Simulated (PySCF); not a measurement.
# At²⁺ (quartet): changing the method

Aim: see what other levels and later steps give for At²⁺ (quartet).

Method: method and basis as typed in the scripts; program: PySCF 2.14.0.

2 further runs of the same task are left out: 1 for a known fault of the program, 1 that didn't finish.

### Step 1. The atom

At²⁺ (quartet): 1 atom, charge 2, spin multiplicity 4.

### Step 2. Base script

The input, input.py:

```python
from pyscf import gto, scf, mp

mol = gto.M(
    atom='At 0 0 0',
    basis='def2-svpd',
    ecp={'At': 'def2-svpd'},
    charge=2,
    spin=3,
    verbose=4,
)
mf = scf.UHF(mol)
mf.kernel()
mp.MP2(mf, frozen=4).kernel()
mf.dip_moment()
print('orbital energies (hartree):', [e[max(0, n-3):n+3].round(4) for e, n in zip(mf.mo_energy, mol.nelec)])
```

The run is started by

```bash
$ OMP_NUM_THREADS=1 python input.py
```

The log of this run is left out.

It gives: E(SCF) = -260.412991 Eh, 7 cycles, E(MP2) − E(SCF) = -0.05306 Eh, ⟨S²⟩ = 3.753.

The quartet is typed in the script; nothing here shows that it is the ground state.

### Step 3. Hf,lyp (UKS)

Variant 1 changes functional: none (Hartree–Fock) → hf,lyp; SCF type: UHF → UKS; step after the SCF: mp2 → analyze.

Edit input.py of step 2 so:

```diff
@@ -1,2 +1,2 @@
-from pyscf import gto, scf, mp
+from pyscf import gto, dft
 
@@ -10,5 +10,5 @@
 )
-mf = scf.UHF(mol)
+mf = dft.UKS(mol, xc='hf,lyp')
 mf.kernel()
-mp.MP2(mf, frozen=4).kernel()
+mf.mulliken_pop()
 mf.dip_moment()
```

The run is started by

```bash
$ OMP_NUM_THREADS=1 python input.py
```

The program printed:

```text
PySCF version 2.14.0

[INPUT] verbose = 4
[INPUT] num. atoms = 1
[INPUT] num. electrons = 23
[INPUT] charge = 2
[INPUT] spin (= nelec alpha-beta = 2S) = 3
[INPUT] symmetry False subgroup None
[INPUT] Mole.unit = angstrom
[INPUT] Symbol           X                Y                Z      unit          X                Y                Z       unit  Magmom
[INPUT]  1 At     0.000000000000   0.000000000000   0.000000000000 AA    0.000000000000   0.000000000000   0.000000000000 Bohr   0.0

nuclear repulsion = 0
number of shells = 13
number of NR pGTOs = 70
number of NR cGTOs = 35
basis = def2-svpd
ecp = {'At': 'def2-svpd'}

******** <class 'pyscf.dft.uks.UKS'> ********
method = UKS
initial guess = minao
damping factor = 0
level_shift factor = 0
DIIS = <class 'pyscf.scf.diis.CDIIS'>
diis_start_cycle = 1
diis_space = 8
diis_damp = 0
SCF conv_tol = 1e-09
SCF conv_tol_grad = None
SCF max_cycles = 50
direct_scf = True
direct_scf_tol = 1e-13
number electrons alpha = 13  beta = 10
XC library pyscf.dft.libxc version 7.0.0
    S. Lehtola, C. Steigemann, M. J.T. Oliveira, and M. A.L. Marques.,  SoftwareX 7, 1–5 (2018)
XC functionals = hf,lyp
    C. Lee, W. Yang, and R. G. Parr.,  Phys. Rev. B 37, 785 (1988)
    B. Miehlich, A. Savin, H. Stoll, and H. Preuss.,  Chem. Phys. Lett. 157, 200 (1989)
radial grids:
    Treutler-Ahlrichs [JCP 102, 346 (1995); DOI:10.1063/1.469408] (M4) radial grids

becke partition: Becke, JCP 88, 2547 (1988); DOI:10.1063/1.454033
pruning grids: <function nwchem_prune>
grids dens level: 3
symmetrized grids: False
atomic radii adjust function: <function treutler_atomic_radii_adjust>
small_rho_cutoff = 0
Set gradient conv threshold to 3.16228e-05
tot grids = 24008
init E= -229.097653984374
[... the frontier-level lines of each cycle are left out ...]

cycle= 1 E= -261.094809044386  delta_E=  -32  |g|= 0.88  |ddm|= 8.44
cycle= 2 E= -261.28571004563  delta_E= -0.191  |g|= 0.143  |ddm|= 1.76
cycle= 3 E= -261.288512650819  delta_E= -0.0028  |g|= 0.00681  |ddm|= 0.165
cycle= 4 E= -261.288534456737  delta_E= -2.18e-05  |g|= 0.000981  |ddm|= 0.0204
cycle= 5 E= -261.288535250155  delta_E= -7.93e-07  |g|= 0.00011  |ddm|= 0.00556
cycle= 6 E= -261.288535260263  delta_E= -1.01e-08  |g|= 1.12e-05  |ddm|= 0.000577
cycle= 7 E= -261.288535260375  delta_E= -1.13e-10  |g|= 5.42e-07  |ddm|= 4.73e-05
Extra cycle  E= -261.288535260376  delta_E= -5.12e-13  |g|= 1.26e-07  |ddm|= 1.2e-06
converged SCF energy = -261.288535260376  <S^2> = 3.7516199  2S+1 = 4.0008098
 ** Mulliken pop       alpha | beta **
pop of  0 At 5s        1.42371 | 1.42348
pop of  0 At 6s       -0.37967 | -0.37929
pop of  0 At 7s        0.73516 | 0.76621
pop of  0 At 8s        0.23536 | 0.19415
pop of  0 At 9s       -0.01456 | -0.00455
pop of  0 At 5px       0.51229 | 0.55782
pop of  0 At 5py       0.51229 | 0.55782
pop of  0 At 5pz       0.51229 | 0.55782
pop of  0 At 6px       0.50302 | 0.44141
pop of  0 At 6py       0.50302 | 0.44141
pop of  0 At 6pz       0.50302 | 0.44141
pop of  0 At 7px       0.69723 | 0.00081
pop of  0 At 7py       0.69723 | 0.00081
pop of  0 At 7pz       0.69723 | 0.00081
pop of  0 At 8px       0.29804 | -0.00005
pop of  0 At 8py       0.29804 | -0.00005
pop of  0 At 8pz       0.29804 | -0.00005
pop of  0 At 9px      -0.01058 | 0.00001
pop of  0 At 9py      -0.01058 | 0.00001
pop of  0 At 9pz      -0.01058 | 0.00001
pop of  0 At 5dxy      0.98271 | 0.99127
pop of  0 At 5dyz      0.98271 | 0.99127
pop of  0 At 5dz^2     0.98271 | 0.99127
pop of  0 At 5dxz      0.98271 | 0.99127
pop of  0 At 5dx2-y2    0.98271 | 0.99127
pop of  0 At 6dxy      0.01752 | 0.00870
pop of  0 At 6dyz      0.01752 | 0.00870
pop of  0 At 6dz^2     0.01752 | 0.00870
pop of  0 At 6dxz      0.01752 | 0.00870
pop of  0 At 6dx2-y2    0.01752 | 0.00870
pop of  0 At 7dxy     -0.00023 | 0.00003
pop of  0 At 7dyz     -0.00023 | 0.00003
pop of  0 At 7dz^2    -0.00023 | 0.00003
pop of  0 At 7dxz     -0.00023 | 0.00003
pop of  0 At 7dx2-y2   -0.00023 | 0.00003
In total            13.00000 | 10.00000
 ** Mulliken atomic charges   ( Nelec_alpha | Nelec_beta ) **
charge of  0At =      2.00000  (    13.00000     10.00000 )

WARN: System has nonzero charge 2; the dipole moment is origin-dependent.
Location of origin: [0. 0. 0.]

Dipole moment(X, Y, Z, Debye): -0.00000,  0.00000, -0.00000
orbital energies (hartree): [array([-1.0696, -1.0696, -1.0696, -0.3225, -0.2754, -0.2754]), array([-2.5441, -2.5441, -1.4741, -0.6481, -0.6481, -0.6481])]
```

It took 1.5 s on 1 thread of Intel Xeon Platinum 8488C, shared host.

This run: E(SCF) = -261.288535 Eh, 7 cycles, ⟨S²⟩ = 3.752.

### Step 4. MP2

Variant 2 changes frozen orbitals: 4 → none.

Edit input.py of step 2 so:

```diff
@@ -12,3 +12,3 @@
 mf.kernel()
-mp.MP2(mf, frozen=4).kernel()
+mp.MP2(mf).kernel()
 mf.dip_moment()
```

The run is started by

```bash
$ OMP_NUM_THREADS=1 python input.py
```

The program printed:

```text
[... 19 set-up lines left out, the same as in an earlier log ...]
******** <class 'pyscf.scf.uhf.UHF'> ********
method = UHF
[... 14 set-up lines left out, the same as in an earlier log ...]
init E= -228.238008718643
[... the frontier-level lines of each cycle are left out ...]

cycle= 1 E= -260.219230561536  delta_E=  -32  |g|= 0.887  |ddm|= 8.42
cycle= 2 E= -260.410117067262  delta_E= -0.191  |g|= 0.143  |ddm|= 1.73
cycle= 3 E= -260.412956502757  delta_E= -0.00284  |g|= 0.00793  |ddm|= 0.172
cycle= 4 E= -260.412989646787  delta_E= -3.31e-05  |g|= 0.0014  |ddm|= 0.025
cycle= 5 E= -260.412991474168  delta_E= -1.83e-06  |g|= 0.00015  |ddm|= 0.00871
cycle= 6 E= -260.412991494219  delta_E= -2.01e-08  |g|= 1.7e-05  |ddm|= 0.000768
cycle= 7 E= -260.412991494469  delta_E= -2.5e-10  |g|= 6.37e-07  |ddm|= 7.26e-05
Extra cycle  E= -260.412991494469  delta_E= -3.41e-13  |g|= 1.44e-07  |ddm|= 1.24e-06
converged SCF energy = -260.412991494469  <S^2> = 3.7529807  2S+1 = 4.0014901

******** <class 'pyscf.mp.ump2.UMP2'> ********
nocc = (np.int64(13), np.int64(10)), nmo = (35, 35)
E(UMP2) = -260.477202922422  E_corr = -0.0642114279523436
E(SCS-UMP2) = -260.472095193183  E_corr = -0.0591036987138179
E_corr(same-spin) = -0.0207115555719167
E_corr(oppo-spin) = -0.0434998723804269

WARN: System has nonzero charge 2; the dipole moment is origin-dependent.
Location of origin: [0. 0. 0.]

Dipole moment(X, Y, Z, Debye): -0.00000, -0.00000,  0.00000
orbital energies (hartree): [array([-1.0512, -1.0512, -1.0512, -0.3179, -0.2694, -0.2694]), array([-2.5028, -2.5028, -1.4216, -0.5907, -0.5907, -0.5907])]
```

Run time: 1.4 s. Hardware: 1 thread of Intel Xeon Platinum 8488C, shared host.

Outcome: E(SCF) = -260.412991 Eh (no change), 7 cycles, E(MP2) − E(SCF) = -0.06421 Eh, ⟨S²⟩ = 3.753.

(Continued in part 2 of 3.)
